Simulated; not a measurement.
# MnS (Fm-3m): how the settings move a single-point run

Aim: see which settings change the result for MnS (Fm-3m), by how much, and at what cost.

Method: reference: DFT PBE, scalar-relativistic, plane waves, PAW.

### Step 1. The starting structure

The structure is cubic, space group Fm-3m (No. 225). Conventional cell: a = 5.224 Å, b = 5.224 Å, c = 5.224 Å, α = 90.00°, β = 90.00°, γ = 90.00°. Mn (site symmetry m-3m) has 6 S at 2.61 Å in its first shell of neighbours. Around S (site symmetry m-3m) lie 6 Mn at 2.61 Å.

Structure file:

```cif
data_structure
_symmetry_space_group_name_H-M 'Fm-3m'
_symmetry_Int_Tables_number 225
_cell_length_a 5.2245
_cell_length_b 5.2245
_cell_length_c 5.2245
_cell_angle_alpha 90.000
_cell_angle_beta 90.000
_cell_angle_gamma 90.000
_cell_volume 142.60
loop_
_atom_site_label
_atom_site_type_symbol
_atom_site_symmetry_multiplicity
_atom_site_Wyckoff_symbol
_atom_site_fract_x
_atom_site_fract_y
_atom_site_fract_z
_atom_site_occupancy
Mn1 Mn 4 a 0.00000 0.00000 0.00000 1
S1 S 4 b 0.50000 0.00000 0.00000 1
```

### Step 2. The reference run

File input.yaml:

```yaml
crystal:
  lattice:
    - [0.0, 2.6122498864, 2.6122498864]
    - [2.6122498864, 0.0, 2.6122498864]
    - [2.6122498864, 2.6122498864, 0.0]
  atoms:
    - { symbol: Mn, position: [0.0, 0.0, 0.0], spin: 5.0 }
    - { symbol: S, position: [0.5, 0.5, 0.5] }
basis:
  ecutwfc: 420
  ecutrho_ratio: 4
kpoints:
  mp_grid: { grid: [8, 8, 8] }
hamiltonian:
  xc: pbe
scf:
  occupations: { method: gaussian, width: 0.05 }
output:
  forces: true
  stress: true
  eigenvalues: true
  populations: true
magnetization:
  spin_polarized: true
```

Launch:

```console
$ dft run input.yaml --threads 4 --pin off --max-ram 8192MiB --backend cpu --events-out ev --progress --plain --runs-dir out
```

Excerpt of the output:

```text
[...]
Basis set: ecut = 420 eV, 725 PW (Γ), exchange–correlation on 50×50×50 points (8 copies of the dense FFT grid, shifted against one another)
[...]
Magnetic group: BNS 225.116 (UNI 1618), of the structure as read, at distance tolerance 3.3e-5 Å
k-points: 29 of 512
[...]
SCF iter   1: F=—  HF=-4801.802806 eV  |F-HF|=—  |Δ(HF+E_count)|=         —  Δρ=4.99e-2 (↑3.51e-2 ↓4.99e-2)  dr2=2.04e0  dr2_m=4.37e-2  M=4.672 μB ∫|m|=4.672 μB  β_m=0.30  ethr=3.10e-3  ⟨swp⟩=4.1  Hψ=4566  notcnv=0
[...]
preconditioner: auto → none  [insulator: Δε(μ)=0.073 eV  Ē_g=9.443 eV  σ=0.050 eV  W_gap=0.60  n_scr=14 (ndim 8)  ℏωp=22.4 eV  f_vac=0.000  D(μ)=0.67/eV (n_scr^D=0)  ε∞_Penn≈6.6]
SCF iter   2: F=—  HF=-4801.732832 eV  |F-HF|=—  |Δ(HF+E_count)|=   7.00e-2  Δρ=1.71e-2 (↑1.44e-2 ↓1.71e-2)  dr2=6.73e-2  dr2_m=6.23e-2  M=4.714 μB ∫|m|=4.714 μB  β_m=0.31  ethr=3.10e-3  ⟨swp⟩=3.0  Hψ=2365  notcnv=0  defer=94
[...]
SCF iter  10: F=—  HF=-4801.823923 eV  |F-HF|=—  |Δ(HF+E_count)|=   1.07e-6  Δρ=1.67e-5 (↑1.67e-5 ↓6.53e-6)  dr2=7.70e-8  dr2_m=3.13e-8  M=4.691 μB ∫|m|=4.691 μB  β_m=0.99  ethr=5.27e-9  ⟨swp⟩=2.0  Hψ=1337  notcnv=0  defer=93
SCF iter  11: F=-4801.823923 eV  HF=-4801.823923 eV  |F-HF|=4.42e-8  |Δ(HF+E_count)|=   5.82e-8  Δρ=8.35e-6 (↑3.68e-6 ↓8.35e-6)  dr2=5.49e-8  dr2_m=5.71e-9  M=4.691 μB ∫|m|=4.691 μB  ethr=3.67e-10  ⟨swp⟩=4.6  Hψ=3968  notcnv=0
[...]
SCF converged after 11 iterations
Magnetization: 4.6910 μB (12.8455 up, 8.1545 down)
[...]
Free energy (F): -4801.823923 eV
[...]
E sigma→0 (E₀):  -4801.823452 eV
[...]
Fermi energy:    10.261826 eV
[...]
  P = ⅓ Tr σ = -3.8545 GPa (-38.545 kbar)
[...]
```

It took 1.8 s on 4 threads of Arm Neoverse V1, shared host; peak memory 0.32 GiB.

### Step 3. Changing settings: xc r2scan

Changes to input.yaml since step 2:

```diff
@@ -14,3 +14,3 @@
 hamiltonian:
-  xc: pbe
+  xc: r2scan
 scf:
@@ -20,4 +20,6 @@
   stress: true
-  eigenvalues: true
-  populations: true
+  write_density: true
+  write_potential: true
+  elf: true
+  volumetric_format: npy
 magnetization:
```

Launch:

```console
$ dft run input.yaml --threads 4 --pin off --max-ram 8192MiB --backend cpu --events-out ev --progress --plain --runs-dir out
```

The program printed:

```text
Warning: basis.ecutwfc = 420 eV is below the records' recommended 500 eV, and the density's cutoff is lower with it unless basis.ecutrho_ratio is high enough to keep the records' density cutoff: compare with a run at a higher cutoff
Warning: basis.ecutrho_ratio = 4 (ecutrho = 1680 eV) is below the records' recommended 2000 eV
Warning: RAYON_NUM_THREADS=4 ignored (pool sized by the plan → 4); use --threads N
Engine: dft, aarch64-unknown-linux-gnu
Pseudopotentials: kind: paw
Pseudopotential: Mn, paw, valence charge 15, recommended cutoff 500 eV (meta_gga), Mn.paw
Pseudopotential: S, paw, valence charge 6, recommended cutoff 500 eV (meta_gga), S.paw
Functional definition: r2SCAN
  parameter k0 = 0.174
  parameter k1 = 0.065
  parameter a1 = 4.9479
  exchange = r2scan_x(k0 = k0, k1 = k1, a1 = a1)
  correlation = r2scan_c
Crystal: 2 atoms, lattice volume = 35.651 Å³
Basis set: ecut = 420 eV, 725 PW (Γ), exchange–correlation on 100×100×100 points (64 copies of the dense FFT grid, shifted against one another)
Bands: 17, of which v1, the nominal top of the filled ones, is band 11 counted from 1 (10 counted from 0)
Symmetry: 48 space group operations
Space group: Fm-3m (ITA 225), of the structure as read, at distance tolerance 3.3e-5 Å
Magnetic group: BNS 225.116 (UNI 1618), of the structure as read, at distance tolerance 3.3e-5 Å
k-points: 29 of 512
Non-local potential: Mn, projectors of the file, l = 0: 3, l = 1: 2, l = 2: 3, l = 3: 1
Non-local potential: S, projectors of the file, l = 0: 2, l = 1: 2, l = 2: 2
PAW form: soft (Blöchl's): semilocal exchange-correlation on the pseudo side does not see the compensation charge
PAW frozen core: Mn, regenerated for the run's functional (the file was generated under x = pbe(κ = 0.804, μ = 0.2195149727645171), c = pbe(β = 0.06672455060314922))
PAW frozen core: S, regenerated for the run's functional (the file was generated under x = pbe(κ = 0.804, μ = 0.2195149727645171), c = pbe(β = 0.06672455060314922))
PAW one-centre angular grid: Mn, 590 points (default); XC on 160 Gauss nodes
PAW one-centre angular grid: S, 302 points (default); XC on 160 Gauss nodes
Initial density: superposition of atomic densities (chi_scale 0.1, normalization cell, long waves kept (reshape's long-wave potential 0.00 eV rms))
Starting moments: Σ|m| = 5 μB on 1 of 2 sites
Initial wavefunctions: pseudopotential atomic-orbital guess
Functional: x = r2scan, c = r2scan; τ floored in thin density (d = 2e-4 eV/Å³)
SCF iter   1: F=—  HF=-4811.695331 eV  |F-HF|=—  |Δ(HF+E_count)|=         —  Δρ=4.99e-2 (↑4.99e-2 ↓2.96e-2)  dr2=1.59e0  dr2_τ=5.13e-3  dr2_m=5.11e-2  M=4.983 μB ∫|m|=4.983 μB  β_m=1.00  ethr=3.10e-3  ⟨swp⟩=4.5  Hψ=4635  notcnv=0
Mixer restart at iter 1: flushing history
preconditioner: auto → none  [insulator: Δε(μ)=0.104 eV  Ē_g=10.701 eV  σ=0.050 eV  W_gap=0.53  n_scr=14 (ndim 8)  ℏωp=22.4 eV  f_vac=0.000  D(μ)=0.29/eV (n_scr^D=0)  ε∞_Penn≈5.4]
SCF iter   2: F=—  HF=-4811.631736 eV  |F-HF|=—  |Δ(HF+E_count)|=   6.36e-2  Δρ=1.83e-2 (↑9.01e-3 ↓1.83e-2)  dr2=1.71e-1  dr2_τ=8.76e-3  dr2_m=1.61e-2  M=4.990 μB ∫|m|=4.990 μB  β_m=1.00  ethr=3.10e-3  ⟨swp⟩=2.3  Hψ=2201  notcnv=0  defer=90  κ⁻¹=1.0e0(r=1)
SCF iter   3: F=—  HF=-4811.784520 eV  |F-HF|=—  |Δ(HF+E_count)|=         —  Δρ=7.08e-3 (↑5.89e-3 ↓7.08e-3)  dr2=3.73e-2  dr2_τ=8.31e-4  dr2_m=1.08e-3  M=4.985 μB ∫|m|=4.985 μB  β_m=1.00  ethr=8.12e-4  ⟨swp⟩=2.5  Hψ=1924  notcnv=0  defer=90
Mixer restart at iter 3: flushing history
SCF iter   4: F=—  HF=-4811.728908 eV  |F-HF|=—  |Δ(HF+E_count)|=         —  Δρ=6.35e-3 (↑4.11e-3 ↓6.35e-3)  dr2=2.80e-2  dr2_τ=6.74e-4  dr2_m=1.54e-3  M=4.965 μB ∫|m|=4.965 μB  β_m=1.00  ethr=1.77e-4  ⟨swp⟩=2.0  Hψ=1214  notcnv=0  defer=90
Mixer restart at iter 4: flushing history
SCF iter   5: F=—  HF=-4811.768021 eV  |F-HF|=—  |Δ(HF+E_count)|=   3.91e-2  Δρ=2.92e-3 (↑2.81e-3 ↓2.92e-3)  dr2=6.03e-3  dr2_τ=1.54e-4  dr2_m=6.46e-5  M=4.965 μB ∫|m|=4.965 μB  β_m=1.00  ethr=1.34e-4  ⟨swp⟩=2.1  Hψ=1375  notcnv=0  defer=90  κ⁻¹=1.0e0(r=1)
SCF iter   6: F=—  HF=-4811.808488 eV  |F-HF|=—  |Δ(HF+E_count)|=   4.05e-2  Δρ=1.83e-3 (↑1.83e-3 ↓1.83e-3)  dr2=2.85e-3  dr2_τ=5.34e-5  dr2_m=3.79e-5  M=4.967 μB ∫|m|=4.967 μB  β_m=1.00  ethr=2.87e-5  ⟨swp⟩=1.5  Hψ=1179  notcnv=0  defer=90  κ⁻¹=2.1e-2(r=2)
SCF iter   7: F=—  HF=-4811.839495 eV  |F-HF|=—  |Δ(HF+E_count)|=   3.10e-2  Δρ=1.05e-3 (↑1.05e-3 ↓8.40e-4)  dr2=1.18e-3  dr2_τ=1.33e-5  dr2_m=1.84e-5  M=4.976 μB ∫|m|=4.976 μB  β_m=1.00  ethr=1.36e-5  ⟨swp⟩=2.5  Hψ=1700  notcnv=0  defer=90  κ⁻¹=7.1e-3(r=3)
SCF iter   8: F=—  HF=-4811.847058 eV  |F-HF|=—  |Δ(HF+E_count)|=   7.56e-3  Δρ=3.92e-4 (↑2.51e-4 ↓3.92e-4)  dr2=1.11e-4  dr2_τ=3.34e-6  dr2_m=1.48e-5  M=4.983 μB ∫|m|=4.983 μB  β_m=1.00  ethr=5.63e-6  ⟨swp⟩=2.0  Hψ=1494  notcnv=0  defer=90  κ⁻¹=4.6e-3(r=4)
SCF iter   9: F=—  HF=-4811.847247 eV  |F-HF|=—  |Δ(HF+E_count)|=   1.88e-4  Δρ=1.24e-4 (↑9.01e-5 ↓1.24e-4)  dr2=9.21e-6  dr2_τ=2.59e-7  dr2_m=2.76e-7  M=4.984 μB ∫|m|=4.984 μB  β_m=1.00  ethr=5.26e-7  ⟨swp⟩=2.0  Hψ=1451  notcnv=0  defer=90  κ⁻¹=2.3e-3(r=5)
SCF iter  10: F=—  HF=-4811.847279 eV  |F-HF|=—  |Δ(HF+E_count)|=   3.26e-5  Δρ=6.77e-5 (↑6.18e-5 ↓6.77e-5)  dr2=2.98e-6  dr2_τ=8.51e-8  dr2_m=4.79e-8  M=4.984 μB ∫|m|=4.984 μB  β_m=1.00  ethr=4.39e-8  ⟨swp⟩=2.0  Hψ=1604  notcnv=0  defer=90  κ⁻¹=3.7e-5(r=6)
SCF iter  11: F=—  HF=-4811.847318 eV  |F-HF|=—  |Δ(HF+E_count)|=   3.88e-5  Δρ=1.87e-5 (↑1.87e-5 ↓8.27e-6)  dr2=4.66e-8  dr2_τ=3.57e-9  dr2_m=4.04e-8  M=4.984 μB ∫|m|=4.984 μB  β_m=1.00  ethr=1.42e-8  ⟨swp⟩=2.0  Hψ=1597  notcnv=0  defer=90  κ⁻¹=2.5e-6(r=7)
SCF iter  12: F=—  HF=-4811.847319 eV  |F-HF|=—  |Δ(HF+E_count)|=   6.34e-7  Δρ=3.10e-6 (↑2.64e-6 ↓3.10e-6)  dr2=4.84e-9  dr2_τ=2.49e-10  dr2_m=3.82e-10  M=4.984 μB ∫|m|=4.984 μB  β_m=1.00  ethr=2.22e-10  ⟨swp⟩=2.0  Hψ=1597  notcnv=0  defer=90  κ⁻¹=4.3e-7(r=8)
SCF iter  13: F=-4811.847319 eV  HF=-4811.847319 eV  |F-HF|=4.72e-8  |Δ(HF+E_count)|=   1.16e-7  Δρ=2.05e-6 (↑2.05e-6 ↓2.02e-6)  dr2=2.62e-9  dr2_τ=1.23e-10  dr2_m=1.48e-10  M=4.984 μB ∫|m|=4.984 μB  ethr=2.31e-11  ⟨swp⟩=6.9  Hψ=5645  notcnv=0
SCF 1 converged in 13 iterations: F = -4811.847319 eV  dr2 = 2.62e-9
this state was not tested for a lower state beside it, because the mixer in use, unlike msr1, does not test its closes by its own steps (another_mixer; see scf.mixing.algorithm and scf.lower_state_search)
SCF converged after 13 iterations
Magnetization: 4.9837 μB (12.9918 up, 8.0082 down)
Absolute magnetization: 4.9837 μB (∫|ρ↑−ρ↓|, with the PAW one-centre terms)
Spin contamination: 0.0123 ħ² per cell (⟨S²⟩ above its minimum at these occupations)
Per-site moments (μB) at R_I (Å): [(4.4593305415125, 1.07755307814), (0.18234592735376157, 1.07755307814)]
Free energy (F): -4811.847319 eV
Harris-Foulkes:  -4811.847319 eV  (|F-HF|=4.72e-8)
Internal energy: -4811.846969 eV  (E = F + TS)
E sigma→0 (E₀):  -4811.847144 eV
Entropy (-TS):   -0.000350 eV (-0.175 meV/atom)
Fermi energy:    10.192168 eV
--- Per-component energies (eV) ---
  E_band       = -321.853003
  E_kinetic    = 405.757356
  E_local      = -2466.837675  (includes V_loc(G=0)·N_el)
  E_nonlocal   = 283.999274
  E_hartree    = 1012.374549
  E_xc         = -198.876896
  E_vxc        = -251.717123  (∫ρ·V_xc dr)
  E_paw        = -1928.467912  (= ΣΔE_a)
  E_vpaw       = -332.852258  (= ΣTr[D̂ρ^β])
  E_aug_tail   = -0.000008  (compensation charges beyond the density's cutoff)
  E_vtau       = 15.049530  (kinetic-family band-sum trace: ∫τ·v_τ [+ j·A + Jᵃ·Aᵃ] dr)
  E_ewald      = -1919.402847
  E_core_change = -0.392810  (= ΣΔE_core)
  E_smearing   = -0.000350  (= −TS)
  E_closure    = 0.000000  (closes the sum)
  Σ components = -4811.847319   (vs F -4811.847319, Δ=0.00e0)
--- Forces (eV/Å), atoms counted from 1 ---
  atom   1  Mn    -0.00000000     0.00000000     0.00000000
  atom   2  S      0.00000000    -0.00000000     0.00000000
  max |Σ_I F_I| component: 5.39e-30 eV/Å
--- Stress (GPa, compression-positive) ---
       -0.250541      -0.000000       0.000000
        0.000000      -0.250541       0.000000
        0.000000      -0.000000      -0.250541
  P = ⅓ Tr σ = -0.2505 GPa (-2.505 kbar)
--- Band table (eV; the first three rows and the last of 58) ---
  k-point 0 ↑: bands = ["-75.5583", "-43.0440", "-43.0440", "-43.0440", "-5.0060", "6.1467", "6.1467", "6.1467", "6.2310", "6.2310", "8.1432", "8.1432", "8.1432", "12.2133", "18.9068", "18.9068", "18.9068"]
  k-point 1 ↑: bands = ["-75.5582", "-43.0451", "-43.0441", "-43.0441", "-4.8477", "5.8734", "5.8833", "5.8833", "6.2218", "6.2218", "7.4555", "8.5494", "8.5494", "13.1277", "17.8591", "18.7953", "18.7953"]
  k-point 2 ↑: bands = ["-75.5581", "-43.0477", "-43.0445", "-43.0445", "-4.4207", "4.7051", "5.3371", "5.3371", "6.3751", "6.3751", "7.0017", "9.2898", "9.2898", "14.0294", "17.3796", "17.5438", "17.5438"]
  k-point 28 ↓: bands = ["-69.2414", "-36.7612", "-36.7612", "-36.7584", "-3.0597", "5.3079", "5.3079", "5.9735", "12.0732", "12.0732", "12.1919", "12.6094", "12.7282", "16.6706", "18.4977", "18.6538", "18.6538"]
```

Wall time 2.7 s (4 threads of Arm Neoverse V1, shared host); peak memory 0.39 GiB.

A change of functional puts the total energy on another scale; the pressure goes from -3.9 to -0.3 GPa and the absolute moment goes from 4.69 to 4.98 μB. The cutoff is under what these potentials recommend, as the log warns, so basis error is mixed in.

### Step 4. Changed: mp_grid.grid [4, 4, 4]

Changes to input.yaml since step 2:

```diff
@@ -12,3 +12,3 @@
 kpoints:
-  mp_grid: { grid: [8, 8, 8] }
+  mp_grid: { grid: [4, 4, 4] }
 hamiltonian:
@@ -20,4 +20,6 @@
   stress: true
-  eigenvalues: true
-  populations: true
+  write_density: true
+  write_potential: true
+  elf: true
+  volumetric_format: npy
 magnetization:
```

Launch:

```console
$ dft run input.yaml --threads 4 --pin off --max-ram 8192MiB --backend cpu --events-out ev --progress --plain --runs-dir out
```

The program printed:

```text
Warning: RAYON_NUM_THREADS=4 ignored (pool sized by the plan → 4); use --threads N
[... 2 set-up lines as earlier in the session ...]
Pseudopotential: Mn, paw, valence charge 15, recommended cutoff 420 eV (normal), Mn.paw
Pseudopotential: S, paw, valence charge 6, recommended cutoff 420 eV (normal), S.paw
Functional definition: PBE
  parameter kappa = 0.804
  parameter beta = 0.06672455060314922
  exchange = pbe_x(kappa = kappa, mu = beta*pi^2/3)
  correlation = pbe_c(beta = beta)
Crystal: 2 atoms, lattice volume = 35.651 Å³
Basis set: ecut = 420 eV, 725 PW (Γ), exchange–correlation on 50×50×50 points (8 copies of the dense FFT grid, shifted against one another)
Bands: 17, of which v1, the nominal top of the filled ones, is band 11 counted from 1 (10 counted from 0)
[... 2 set-up lines as earlier in the session ...]
Magnetic group: BNS 225.116 (UNI 1618), of the structure as read, at distance tolerance 3.3e-5 Å
k-points: 8 of 64
[... 3 set-up lines as earlier in the session ...]
PAW one-centre angular grid: Mn, 590 points (default); XC on 64 Gauss nodes
PAW one-centre angular grid: S, 110 points (default); XC on 64 Gauss nodes
[... 1 set-up line as earlier in the session ...]
Starting moments: Σ|m| = 5 μB on 1 of 2 sites
[... 1 set-up line as earlier in the session ...]
Functional: x = pbe(κ = 0.804, μ = 0.2195149727645171), c = pbe(β = 0.06672455060314922)
SCF iter   1: F=—  HF=-4801.766664 eV  |F-HF|=—  |Δ(HF+E_count)|=         —  Δρ=5.43e-2 (↑3.21e-2 ↓5.43e-2)  dr2=2.10e0  dr2_m=7.37e-2  M=4.567 μB ∫|m|=4.567 μB  β_m=0.30  ethr=3.10e-3  ⟨swp⟩=4.0  Hψ=1249  notcnv=0
Mixer restart at iter 1: flushing history
preconditioner: auto → Kerker (q_TF=auto, 2.498 Å⁻¹)  [metal: Δε(μ)=0.049 eV  Ē_g=9.407 eV  σ=0.050 eV  W_gap=0.42  n_scr=14 (ndim 8)  ℏωp=22.4 eV  f_vac=0.000  D(μ)=4.09/eV (n_scr^D=58)]
spin=Collinear: Kerker preconditioning applied to the charge; magnetization (m = ρ↑ − ρ↓) channel mixes plain (no charge-response kernel on spin).
SCF iter   2: F=—  HF=-4801.747084 eV  |F-HF|=—  |Δ(HF+E_count)|=         —  Δρ=2.93e-2 (↑1.16e-2 ↓2.93e-2)  dr2=5.16e-1  dr2_m=3.79e-2  M=4.684 μB ∫|m|=4.684 μB  β_m=0.30  ethr=3.10e-3  ⟨swp⟩=2.4  Hψ=566  notcnv=0  defer=22
Mixer restart at iter 2: flushing history
preconditioner: auto → none  [insulator: Δε(μ)=0.050 eV  Ē_g=9.475 eV  σ=0.050 eV  W_gap=0.50  n_scr=14 (ndim 8)  ℏωp=22.4 eV  f_vac=0.000  D(μ)=2.03/eV (n_scr^D=14)  ε∞_Penn≈6.6]
SCF iter   3: F=—  HF=-4801.783287 eV  |F-HF|=—  |Δ(HF+E_count)|=   3.62e-2  Δρ=1.30e-2 (↑1.11e-2 ↓1.30e-2)  dr2=4.26e-2  dr2_m=3.42e-2  M=4.719 μB ∫|m|=4.719 μB  β_m=0.35  ethr=2.46e-3  ⟨swp⟩=2.3  Hψ=450  notcnv=0  defer=22
SCF iter   4: F=—  HF=-4801.793166 eV  |F-HF|=—  |Δ(HF+E_count)|=   9.88e-3  Δρ=9.34e-3 (↑6.41e-3 ↓9.34e-3)  dr2=1.81e-2  dr2_m=1.54e-2  M=4.718 μB ∫|m|=4.718 μB  β_m=0.58  ethr=2.03e-4  ⟨swp⟩=2.2  Hψ=420  notcnv=0  defer=23
SCF iter   5: F=—  HF=-4801.813985 eV  |F-HF|=—  |Δ(HF+E_count)|=         —  Δρ=1.39e-3 (↑1.39e-3 ↓9.14e-4)  dr2=1.38e-4  dr2_m=4.21e-4  M=4.718 μB ∫|m|=4.719 μB  β_m=0.58  ethr=8.63e-5  ⟨swp⟩=2.0  Hψ=441  notcnv=0  defer=23
Mixer restart at iter 5: flushing history
SCF iter   6: F=—  HF=-4801.814072 eV  |F-HF|=—  |Δ(HF+E_count)|=   8.75e-5  Δρ=5.93e-4 (↑4.78e-4 ↓5.93e-4)  dr2=1.58e-5  dr2_m=9.15e-5  M=4.718 μB ∫|m|=4.718 μB  β_m=0.74  ethr=6.58e-7  ⟨swp⟩=2.1  Hψ=423  notcnv=0  defer=23
SCF iter   7: F=—  HF=-4801.814196 eV  |F-HF|=—  |Δ(HF+E_count)|=   1.24e-4  Δρ=5.22e-4 (↑5.22e-4 ↓9.17e-5)  dr2=1.07e-4  dr2_m=1.59e-5  M=4.718 μB ∫|m|=4.718 μB  β_m=0.60  ethr=7.51e-8  ⟨swp⟩=2.1  Hψ=451  notcnv=0  defer=23
SCF iter   8: F=—  HF=-4801.814160 eV  |F-HF|=—  |Δ(HF+E_count)|=   3.60e-5  Δρ=7.67e-5 (↑7.67e-5 ↓6.31e-5)  dr2=5.41e-6  dr2_m=1.93e-7  M=4.718 μB ∫|m|=4.718 μB  β_m=0.56  ethr=7.51e-8  ⟨swp⟩=2.0  Hψ=445  notcnv=0  defer=23
SCF iter   9: F=—  HF=-4801.814160 eV  |F-HF|=—  |Δ(HF+E_count)|=   6.68e-7  Δρ=1.63e-5 (↑1.14e-5 ↓1.63e-5)  dr2=1.31e-7  dr2_m=3.82e-8  M=4.718 μB ∫|m|=4.718 μB  β_m=0.72  ethr=2.58e-8  ⟨swp⟩=1.9  Hψ=355  notcnv=0  defer=23
SCF iter  10: F=—  HF=-4801.814160 eV  |F-HF|=—  |Δ(HF+E_count)|=   6.07e-8  Δρ=1.61e-6 (↑1.61e-6 ↓1.15e-6)  dr2=2.36e-10  dr2_m=5.82e-10  M=4.718 μB ∫|m|=4.718 μB  β_m=0.86  ethr=6.23e-10  ⟨swp⟩=2.1  Hψ=370  notcnv=0  defer=23
SCF iter  11: F=-4801.814160 eV  HF=-4801.814160 eV  |F-HF|=3.40e-10  |Δ(HF+E_count)|=  6.92e-10  Δρ=6.34e-7 (↑4.25e-7 ↓6.34e-7)  dr2=4.03e-10  dr2_m=2.29e-11  M=4.718 μB ∫|m|=4.718 μB  ethr=1.12e-12  ⟨swp⟩=6.1  Hψ=1452  notcnv=0
SCF 1 converged in 11 iterations: F = -4801.814160 eV  dr2 = 4.03e-10
SCF converged after 11 iterations
Magnetization: 4.7184 μB (12.8592 up, 8.1408 down)
Absolute magnetization: 4.7184 μB (∫|ρ↑−ρ↓|, with the PAW one-centre terms)
Spin contamination: 0.0284 ħ² per cell (⟨S²⟩ above its minimum at these occupations)
Per-site moments (μB) at R_I (Å): [(4.219579653097962, 1.07755307814), (0.15579615225926752, 1.07755307814)]
Free energy (F): -4801.814160 eV
Harris-Foulkes:  -4801.814160 eV  (|F-HF|=3.40e-10)
Internal energy: -4801.813112 eV  (E = F + TS)
E sigma→0 (E₀):  -4801.813636 eV
Entropy (-TS):   -0.001047 eV (-0.524 meV/atom)
Fermi energy:    10.435131 eV
--- Per-component energies (eV) ---
  E_band       = -299.899551
  E_kinetic    = 405.749620
  E_local      = -2464.348139  (includes V_loc(G=0)·N_el)
  E_nonlocal   = 280.903747
  E_hartree    = 1010.699558
  E_xc         = -207.830850
  E_vxc        = -228.974196  (∫ρ·V_xc dr)
  E_paw        = -1907.584193  (= ΣΔE_a)
  E_vpaw       = -314.628671  (= ΣTr[D̂ρ^β])
  E_aug_tail   = -0.000008  (compensation charges beyond the density's cutoff)
  E_ewald      = -1919.402847
  E_smearing   = -0.001047  (= −TS)
  E_closure    = -0.000000  (closes the sum)
  Σ components = -4801.814160   (vs F -4801.814160, Δ=0.00e0)
--- Forces (eV/Å), atoms counted from 1 ---
  atom   1  Mn    -0.00000000     0.00000000    -0.00000000
  atom   2  S      0.00000000    -0.00000000    -0.00000000
  max |Σ_I F_I| component: 3.94e-30 eV/Å
--- Stress (GPa, compression-positive) ---
       -3.510980       0.000000       0.000000
        0.000000      -3.510980      -0.000000
       -0.000000       0.000000      -3.510980
  P = ⅓ Tr σ = -3.5110 GPa (-35.110 kbar)
--- Band table (eV; the first three rows and the last of 16) ---
  k-point 0 ↑: bands = ["-71.7202", "-40.4686", "-40.4686", "-40.4686", "-4.3262", "6.8318", "6.8318", "6.8318", "6.9291", "6.9291", "8.3330", "8.3330", "8.3330", "11.8351", "18.6843", "18.6843", "18.6843"]
  k-point 1 ↑: bands = ["-71.7200", "-40.4725", "-40.4692", "-40.4692", "-3.7546", "5.0574", "5.9123", "5.9123", "7.0820", "7.0820", "7.5582", "9.6176", "9.6176", "13.6970", "17.0500", "17.2722", "17.2722"]
  k-point 2 ↑: bands = ["-71.7197", "-40.4764", "-40.4698", "-40.4698", "-2.9931", "3.1884", "5.3570", "5.3570", "7.3389", "7.3389", "7.7118", "10.5693", "10.5693", "12.9970", "15.5191", "15.5191", "18.5631"]
  k-point 7 ↓: bands = ["-67.0841", "-35.9256", "-35.9256", "-35.9229", "-2.5314", "5.4939", "5.4939", "6.0839", "11.2121", "11.2121", "11.4129", "11.6838", "11.7268", "15.8238", "17.8220", "17.9600", "17.9600"]
```

Wall time 0.76 s (4 threads of Arm Neoverse V1, shared host); peak memory 0.29 GiB.

Changing the k-point mesh moves the energy by +4.9 meV/atom, and the pressure goes from -3.9 to -3.5 GPa. The energy is not variational in the mesh, so the sign tells nothing. The variant is not converged in its settings.

(Part 1 of 2 ends here.)
